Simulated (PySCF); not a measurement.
**Selenium dioxide (SeO2): geometry, NMR shifts, spin-spin couplings, electronic excitations and core binding energies**

Wanted: the NMR shifts, spin-spin couplings, electronic excitations and core binding energies of Selenium dioxide (SeO2) (`O=[Se]=O`), by calculation.

The runs use PySCF 2.14.0, with density-fitted response routines of our own; the level of theory stands in each step. All values are computed, except where a source is named. Atoms are numbered from 0 throughout.

**The experiment to reproduce.**

From NIST CCCBDB Release 22 (SRD 101), experimental dipoles, for the gas: dipole moment 2.62 D.

How close the calculation comes is told below.

**1. The starting structure**

3 atoms, charge 0, multiplicity 1; geometry from: GFN2-xTB.

Bonds of the start (Å): O0–Se1 1.57, Se1–O2 1.57.

**2. Relaxing the molecule at PBE0-D3(BJ)/def2-SVP**

The job: settings as JSON, then the geometry in Å.

```
{"job": {"xc": "PBE0", "basis": "def2-SVP", "d3": "d3bj", "grid": 1, "kind": "geom"}, "charge": 0, "multiplicity": 1}
O     -1.263080    -0.265870     0.199240
Se    -0.006780     0.412990    -0.447450
O      1.292830    -0.152200     0.223110
```

Command:

```sh
$ OMP_NUM_THREADS=1 python probes_run.py task.json out
```

One launch serves the whole session: the jobs run in the order shown.

The log of the run:

```text
step   0  E = -2551.05800778  max force = 0.041449
step   1  E = -2551.06203268  max force = 0.005169
step   2  E = -2551.06238554  max force = 0.001209
step   3  E = -2551.06239385  max force = 0.000155
optimisation converged
```

It took 4.3 s on 1 thread of Arm Neoverse V1, shared host; peak memory 0.26 GiB.

The steps of the relaxation:

| step | energy from step 0 (eV) | largest force component (eV/Å) |
| --- | --- | --- |
| 0 | 0.0000 | 2.1314 |
| 1 | -0.1095 | 0.2658 |
| 2 | -0.1191 | 0.0622 |
| 3 | -0.1194 | 0.0080 |

Close pairs (by a distance rule), those that changed most:

| bond | before (Å) | after (Å) | change (Å) |
| --- | --- | --- | --- |
| O0–Se1 | 1.568 | 1.603 | +0.035 |
| Se1–O2 | 1.568 | 1.603 | +0.035 |

The final coordinates are the input of the step that follows.

| at the end point | value |
| --- | --- |
| point group (found at 0.08 Å tolerance) | C2v |
| rotational constants (GHz, main isotopes) | 29.841, 8.643, 6.702 |
| dipole moment (D) | 2.74 |

**3. Shielding tensors: PBE0/pcSseg-1**

The job: settings as JSON, then the geometry in Å.

```
{"job": {"kind": "nmr", "xc": "PBE0", "basis": "pcSseg-1"}, "charge": 0, "multiplicity": 1}
O     -1.335091    -0.264629     0.186931
Se    -0.007498     0.392021    -0.425784
O      1.365559    -0.132472     0.213754
```

Level: GIAO PBE0/pcSseg-1 NMR shielding, non-relativistic, gas phase.

The log of the run:

```text
coarse grid: 17696 points
cycle   1  E = -2550.9045674551  dE = -2.597e-01  |g| = 1.416e+00  |ddm| = 2.403e+00
cycle   2  E = -2549.7675302674  dE =  1.137e+00  |g| = 2.745e+00  |ddm| = 2.597e+00
cycle   3  E = -2551.2041666916  dE = -1.437e+00  |g| = 1.807e-01  |ddm| = 1.961e+00
cycle   4  E = -2551.2105847568  dE = -6.418e-03  |g| = 8.760e-02  |ddm| = 1.944e-01
cycle   5  E = -2551.2119397961  dE = -1.355e-03  |g| = 1.379e-02  |ddm| = 4.511e-02
cycle   6  E = -2551.2119434728  dE = -3.677e-06  |g| = 1.189e-02  |ddm| = 1.541e-02
cycle   7  E = -2551.2119707877  dE = -2.731e-05  |g| = 2.628e-03  |ddm| = 8.150e-03
cycle   8  E = -2551.2119722239  dE = -1.436e-06  |g| = 2.159e-04  |ddm| = 1.881e-03
final grid: 35496 points
cycle   9  E = -2551.2120401468  dE = -1.089e-08  |g| = 3.170e-04  |ddm| = 3.991e-04
cycle  10  E = -2551.2120400696  dE =  7.721e-08  |g| = 7.080e-04  |ddm| = 5.873e-04
cycle  11  E = -2551.2120401629  dE = -9.332e-08  |g| = 1.414e-04  |ddm| = 4.462e-04
cycle  12  E = -2551.2120401662  dE = -3.279e-09  |g| = 5.858e-05  |ddm| = 1.109e-04
cycle  13  E = -2551.2120401668  dE = -6.394e-10  |g| = 4.858e-06  |ddm| = 3.754e-05
converged SCF energy = -2551.2120401668

GIAO shielding tensors (ppm)
atom      isotropic    diamagn.    paramagn.     s11        s22        s33       span
  0 O     -637.992     401.906   -1039.898  -1379.875   -632.694     98.592   1478.467
  1 Se    -452.784    2991.672   -3444.456  -1281.223   -415.935    338.808   1620.031
  2 O     -638.162     401.895   -1040.058  -1380.216   -632.769     98.498   1478.714
```

It took 2.8 s on 1 thread of Arm Neoverse V1, shared host; peak memory 0.32 GiB.

Shifts follow as δ = σ(reference) − σ, with reference shieldings (ppm) from runs at the same level and on the same kind of geometry: 17O H2O 334.6, 77Se Me2Se 1770. The references are single molecules in the gas phase, so shifts against H2O, NH3, PH3, H3PO4 or CFCl3 are not on the usual liquid scales and can be off by tens of ppm. Atoms listed in one row are averaged.

| atoms | environment | σ (ppm) | δ (ppm) |
| --- | --- | --- | --- |
| O0, O2 | oxygen bonded to Se | -638.1 | 972.6 |
| Se1 | selenium bonded to 2 O | -453 | 2222 |

The run also stored atomic charges by several schemes (e):

| atoms | Mulliken | IAO | Hirshfeld | ESP fit |
| --- | --- | --- | --- | --- |
| O0, O2 | -0.55 | -0.72 | -0.29 | -0.35 |
| Se1 | 1.10 | 1.44 | 0.57 | 0.71 |

Mayer bond orders: O0–Se1 1.77, Se1–O2 1.77.

**4. Spin-spin couplings: B3LYP/pcSseg-1+pcJ-1**

The job: settings as JSON, then the geometry in Å.

```
{"job": {"kind": "j", "xc": "B3LYP", "basis": "pcJ-1"}, "charge": 0, "multiplicity": 1}
O     -1.335091    -0.264629     0.186931
Se    -0.007498     0.392021    -0.425784
O      1.365559    -0.132472     0.213754
```

With the program's defaults for keys left out, this is: B3LYP/pcJ-1 Se:pcSseg-1 indirect spin-spin coupling, non-relativistic, gas phase.

The log of the run:

```text
coarse grid: 17696 points
cycle   1  E = -2551.3473959940  dE = -2.065e-01  |g| = 1.539e+00  |ddm| = 2.384e+00
cycle   2  E = -2549.7799395926  dE =  1.567e+00  |g| = 3.164e+00  |ddm| = 2.941e+00
cycle   3  E = -2551.6986362215  dE = -1.919e+00  |g| = 1.961e-01  |ddm| = 2.294e+00
cycle   4  E = -2551.7055819944  dE = -6.946e-03  |g| = 1.142e-01  |ddm| = 2.371e-01
cycle   5  E = -2551.7080297816  dE = -2.448e-03  |g| = 1.850e-02  |ddm| = 6.175e-02
cycle   6  E = -2551.7080149996  dE =  1.478e-05  |g| = 1.948e-02  |ddm| = 2.191e-02
cycle   7  E = -2551.7080884482  dE = -7.345e-05  |g| = 3.083e-03  |ddm| = 1.238e-02
cycle   8  E = -2551.7080902746  dE = -1.826e-06  |g| = 2.449e-04  |ddm| = 1.920e-03
final grid: 35496 points
cycle   9  E = -2551.7081455777  dE =  8.522e-09  |g| = 5.213e-04  |ddm| = 5.115e-04
cycle  10  E = -2551.7081453356  dE =  2.422e-07  |g| = 1.255e-03  |ddm| = 1.012e-03
cycle  11  E = -2551.7081456247  dE = -2.891e-07  |g| = 1.621e-04  |ddm| = 7.419e-04
cycle  12  E = -2551.7081456287  dE = -4.053e-09  |g| = 7.274e-05  |ddm| = 1.287e-04
cycle  13  E = -2551.7081456297  dE = -9.677e-10  |g| = 5.589e-06  |ddm| = 4.455e-05
converged SCF energy = -2551.7081456297

Indirect spin-spin couplings (Hz)
  i      j    bonds     total        FC       PSO       DSO        SD
  0 O    2 O    2    -23.890     2.835   -36.586    -0.092     9.954
```

Wall time 3.3 s (1 thread of Arm Neoverse V1, shared host); peak memory 0.36 GiB.

It converged, yet the result is unsound: the state lies near a triplet instability (lowest triplet Hessian root 0.039 Eh), which can inflate the couplings, so they are set aside. Its HOMO lies at -8.89 eV, against -9.18 eV in step 3 (PBE0/pcSseg-1), a different level, so the two don't compare directly.

**5. TDDFT and polarisability: PBE0/def2-SVPD**

The job: settings as JSON, then the geometry in Å.

```
{"job": {"kind": "uv", "xc": "PBE0", "basis": "def2-SVPD", "ip": true}, "charge": 0, "multiplicity": 1}
O     -1.335091    -0.264629     0.186931
Se    -0.007498     0.392021    -0.425784
O      1.365559    -0.132472     0.213754
```

Method: TDDFT PBE0/def2-SVPD, vertical, gas phase, core orbitals frozen in the response.

The log of the run:

```text
coarse grid: 17696 points
cycle   1  E = -2550.8217674319  dE = -1.893e-01  |g| = 1.105e+00  |ddm| = 2.496e+00
cycle   2  E = -2549.7281832785  dE =  1.094e+00  |g| = 2.522e+00  |ddm| = 2.881e+00
cycle   3  E = -2551.0825384549  dE = -1.354e+00  |g| = 6.492e-02  |ddm| = 2.035e+00
cycle   4  E = -2551.0832334129  dE = -6.950e-04  |g| = 4.038e-02  |ddm| = 1.444e-01
cycle   5  E = -2551.0835905715  dE = -3.572e-04  |g| = 8.581e-03  |ddm| = 3.494e-02
cycle   6  E = -2551.0835850688  dE =  5.503e-06  |g| = 9.631e-03  |ddm| = 1.193e-02
cycle   7  E = -2551.0836039838  dE = -1.892e-05  |g| = 2.079e-03  |ddm| = 7.563e-03
cycle   8  E = -2551.0836049069  dE = -9.231e-07  |g| = 1.337e-04  |ddm| = 1.769e-03
final grid: 35496 points
cycle   9  E = -2551.0836688642  dE = -7.024e-09  |g| = 1.723e-04  |ddm| = 4.441e-04
cycle  10  E = -2551.0836688392  dE =  2.495e-08  |g| = 3.935e-04  |ddm| = 4.511e-04
cycle  11  E = -2551.0836688707  dE = -3.149e-08  |g| = 3.349e-05  |ddm| = 2.914e-04
cycle  12  E = -2551.0836688706  dE =  6.366e-11  |g| = 3.940e-05  |ddm| = 5.107e-05
cycle  13  E = -2551.0836688710  dE = -3.324e-10  |g| = 1.394e-06  |ddm| = 2.845e-05
converged SCF energy = -2551.0836688710

Static polarisability (au): isotropic 31.279, principal 23.272 28.598 41.967

Singlet excitations
state   eV       nm        f      main configurations
  1   3.1568    392.8   0.00285   H->L 0.99
  2   3.3342    371.9   0.00000   H-1->L 1.00
  3   5.0717    244.5   0.04854   H-2->L 0.87
  4   6.6731    185.8   0.00375   H-4->L 0.99
  5   6.9244    179.1   0.00000   H-5->L 0.99
  6   7.3958    167.6   0.02348   H->L+1 0.79, H-3->L 0.17
  7   7.6912    161.2   0.04566   H-3->L 0.59, H->L+1 0.18, H-1->L+2 0.18
  8   7.7308    160.4   0.00004   H-1->L+1 0.54, H->L+2 0.43
  9   7.8456    158.0   0.00000   H-2->L+1 0.97
 10   8.4289    147.1   0.02478   H-2->L+2 0.97

Triplet excitations (Tamm-Dancoff, eV): 2.3549 2.6061 2.8290 5.3336
Vertical ionisation energy (delta-SCF) = 11.9529 eV
Vertical electron affinity (delta-SCF) = 1.8665 eV
```

Wall time 12 s (1 thread of Arm Neoverse V1, shared host); peak memory 0.36 GiB.

The orbitals next to the gap, with their largest atomic shares:

| orbital | eV | atoms |
| --- | --- | --- |
| HOMO−3 | -12.83 | Se1 39 %, O0 31 %, O2 31 % |
| HOMO−2 | -10.04 | O2 45 %, O0 45 %, Se1 11 % |
| HOMO−1 | -9.79 | O0 47 %, O2 47 %, Se1 6 % |
| HOMO | -9.39 | O2 36 %, O0 36 %, Se1 28 % |
| LUMO | -4.30 | Se1 48 %, O2 26 %, O0 26 % |
| LUMO+1 | -0.30 | Se1 67 %, O2 17 %, O0 17 % |
| LUMO+2 | 0.01 | Se1 72 %, O0 14 %, O2 14 % |

With each of the 10 states as a Gaussian band of 0.4 eV half-width at 1/e, the curve within the window shown has maxima at 393 nm (ε 120), 244 nm (ε 2,000), 163 nm (ε 2,500) L/(mol cm). Beyond the last state computed it falls off for lack of states. The curve at chosen wavelengths:

(nm, ε (L/mol/cm)): (142, 574), (156, 1611), (169, 1775), (183, 237), (197, 62), (210, 30), (224, 517), (238, 1748), (251, 1760), (265, 746), (279, 167), (292, 28), (306, 4), (320, 5), (334, 17), (347, 39), (361, 71), (375, 100), (388, 114), (402, 112), (416, 95), (429, 74), (443, 52), (457, 34), (470, 21), (484, 13)

Ground-state properties from the same run:

| property | computed | measured |
| --- | --- | --- |
| dipole moment (D) | 2.77 | 2.62 |
| polarisability (Å³) | 4.64 | – |
| HOMO–LUMO gap (eV) | 5.09 | – |
| −ε(HOMO) (eV) | 9.39 | – |

Measured: gas; NIST CCCBDB Release 22 (SRD 101), experimental dipoles.

**6. NMR shieldings: CAM-B3LYP/pcSseg-2**

The job: settings as JSON, then the geometry in Å.

```
{"job": {"kind": "nmr", "xc": "CAM-B3LYP", "basis": "pcSseg-2", "pop": false}, "charge": 0, "multiplicity": 1}
O     -1.335091    -0.264629     0.186931
Se    -0.007498     0.392021    -0.425784
O      1.365559    -0.132472     0.213754
```

With the program's defaults for keys left out, this is: GIAO CAM-B3LYP/pcSseg-2 NMR shielding, non-relativistic, gas phase.

The log of the run:

```text
coarse grid: 17696 points
cycle   1  E = -2551.8141169488  dE = -3.604e-01  |g| = 1.588e+00  |ddm| = 1.888e+00
cycle   2  E = -2551.1212723302  dE =  6.928e-01  |g| = 2.536e+00  |ddm| = 1.774e+00
cycle   3  E = -2552.1157041067  dE = -9.944e-01  |g| = 2.092e-01  |ddm| = 1.225e+00
cycle   4  E = -2552.1233840504  dE = -7.680e-03  |g| = 8.623e-02  |ddm| = 1.369e-01
cycle   5  E = -2552.1243727849  dE = -9.887e-04  |g| = 1.178e-02  |ddm| = 3.110e-02
cycle   6  E = -2552.1243924732  dE = -1.969e-05  |g| = 3.504e-03  |ddm| = 6.978e-03
cycle   7  E = -2552.1243947252  dE = -2.252e-06  |g| = 3.226e-03  |ddm| = 3.779e-03
cycle   8  E = -2552.1243966842  dE = -1.959e-06  |g| = 9.715e-04  |ddm| = 1.766e-03
final grid: 35496 points
cycle   9  E = -2552.1244287923  dE =  6.053e-07  |g| = 2.213e-03  |ddm| = 1.400e-03
cycle  10  E = -2552.1244237225  dE =  5.070e-06  |g| = 5.689e-03  |ddm| = 3.253e-03
cycle  11  E = -2552.1244297051  dE = -5.983e-06  |g| = 1.417e-04  |ddm| = 2.349e-03
cycle  12  E = -2552.1244297081  dE = -2.951e-09  |g| = 4.830e-05  |ddm| = 7.045e-05
cycle  13  E = -2552.1244297087  dE = -6.380e-10  |g| = 3.532e-05  |ddm| = 4.260e-05
cycle  14  E = -2552.1244297090  dE = -2.697e-10  |g| = 5.654e-06  |ddm| = 2.569e-05
converged SCF energy = -2552.1244297090

GIAO shielding tensors (ppm)
atom      isotropic    diamagn.    paramagn.     s11        s22        s33       span
  0 O     -625.478     393.019   -1018.498  -1392.584   -585.543    101.692   1494.276
  1 Se    -588.352    2994.719   -3583.071  -1563.258   -534.950    333.152   1896.410
  2 O     -625.637     393.019   -1018.655  -1392.924   -585.580    101.594   1494.518
```

It took 6.7 s on 1 thread of Arm Neoverse V1, shared host; peak memory 0.57 GiB.

This run: δ O0 955.3, Se1 2299 ppm (means over like atoms).

**7. X-ray photoelectron lines: SCAN, X2C**

The job: settings as JSON, then the geometry in Å.

```
{"job": {"kind": "xps"}, "charge": 0, "multiplicity": 1}
O     -1.335091    -0.264629     0.186931
Se    -0.007498     0.392021    -0.425784
O      1.365559    -0.132472     0.213754
```

With the program's defaults for keys left out, this is: delta-SCF UKS SCAN, pcX-2 on the ionised atom, pcseg-1 elsewhere, spin-free X2C.

The log of the run:

```text
ground state, core basis on atom 0 (O), 86 functions
  cycle   1  E = -2573.56739057  |g| = 1.21e+00
  cycle   2  E = -2571.58356598  |g| = 3.09e+00
  cycle   3  E = -2573.47586096  |g| = 1.33e+00
  cycle   4  E = -2573.83864223  |g| = 4.10e-01
  cycle   5  E = -2573.87328533  |g| = 2.88e-02
  cycle   6  E = -2573.87343519  |g| = 1.65e-02
  cycle   7  E = -2573.87350715  |g| = 1.91e-03
  cycle   8  E = -2573.87350983  |g| = 7.25e-04
  cycle   9  E = -2573.87350854  |g| = 6.67e-05
  E(ground) = -2573.88465976 Eh
hole in O 1s of atom 0
  cycle   1  E = -2553.22494324  |g| = 2.24e+00
  cycle   2  E = -2551.42918861  |g| = 2.82e+00
  cycle   3  E = -2552.96664725  |g| = 1.50e+00
  cycle   4  E = -2553.67431663  |g| = 9.51e-01
  cycle   5  E = -2554.06296139  |g| = 1.65e-01
  cycle   6  E = -2554.07034514  |g| = 1.06e-01
  cycle   7  E = -2554.07483804  |g| = 3.21e-02
  cycle   8  E = -2554.07529535  |g| = 7.18e-03
  cycle   9  E = -2554.07533115  |g| = 1.91e-03
  cycle  10  E = -2554.07533771  |g| = 1.02e-03
  cycle  11  E = -2554.07534439  |g| = 9.99e-04
  cycle  12  E = -2554.07534796  |g| = 1.46e-04
  E(ion) = -2554.08804558 Eh   <S^2> = 0.7850   hole on atom = 1.000   binding energy = 538.693 eV
```

Wall time 1.4 s (1 thread of Arm Neoverse V1, shared host); peak memory 0.27 GiB.

Binding energies by hole, beside the orbital energy of the ground state; the difference holds orbital relaxation and, for a density functional, its self-interaction error:

| hole | stands for | environment | ΔSCF (eV) | −ε (eV) | ⟨S²⟩ |
| --- | --- | --- | --- | --- | --- |
| O1s on O0 | O0, O2 | oxygen bonded to Se | 538.69 | 517.8 | 0.785 |

Each hole run stands for the others of its class of like atoms.

**8. Side by side: NMR shifts**

Shifts (ppm), means over like atoms, with basis size and wall time:

| run | O0 | Se1 | functions | time |
| --- | --- | --- | --- | --- |
| PBE0/pcSseg-1 | 972.6 | 2222 | 75 | 2.8 s |
| CAM-B3LYP/pcSseg-2 | 955.3 | 2299 | 135 | 6.7 s |

**9. Summary of results**

| quantity | value |
| --- | --- |
| point group | C2v |
| rotational constants (main isotopes) | 29.84, 8.64, 6.70 GHz |
| 17O shifts against H2O (PBE0/pcSseg-1, means over atoms taken as alike) | 972.6 ppm |
| 77Se shifts against Me2Se (PBE0/pcSseg-1) | 2222 ppm |
| lowest singlet (PBE0/def2-SVPD) | 3.16 eV (393 nm), f = 0.003 |
| brightest single state of those computed | state 3, 5.07 eV, f = 0.049 |
| lowest triplet | 2.35 eV |
| vertical ionisation energy (ΔSCF) | 11.95 eV |
| vertical electron affinity (ΔSCF) | 1.87 eV |
| O1s binding energies, SCAN/pcX-2 | O0 538.69 eV |
| range of the shift of Se1 | 2222 to 2299 ppm |
| property runs in this session | 5, of which 0 failed and 1 gave unsound results |

Relaxing lowered the energy by 0.119 eV in 3 steps; the close pair that moved most is O0–Se1, from 1.568 to 1.603 Å. No frequency check was run at this level, so the end point may be a saddle. At PBE0/pcSseg-1: The widest tensor belongs to Se1: span 1620 ppm, with a paramagnetic part of -3444 ppm. The lowest singlet, at 3.16 eV, is HOMO→LUMO 0.99 and is weak; of the 10 states computed, the strongest absorption comes from state 3 at 5.07 eV. The lowest triplet lies 0.80 eV below the lowest singlet (triplets in Tamm-Dancoff, singlets in full TDDFT). ΔSCF puts the ionisation energy at 11.95 eV, 2.56 eV above −ε(HOMO). The dipole moment, 2.77 D, compares with 2.62 D measured. Across the 2 runs the shift of Se1 moves most, between 2222 (PBE0/pcSseg-1) and 2299 ppm (CAM-B3LYP/pcSseg-2). Spin-orbit coupling is left out, which matters for shieldings and couplings at and beside the heavy atoms.
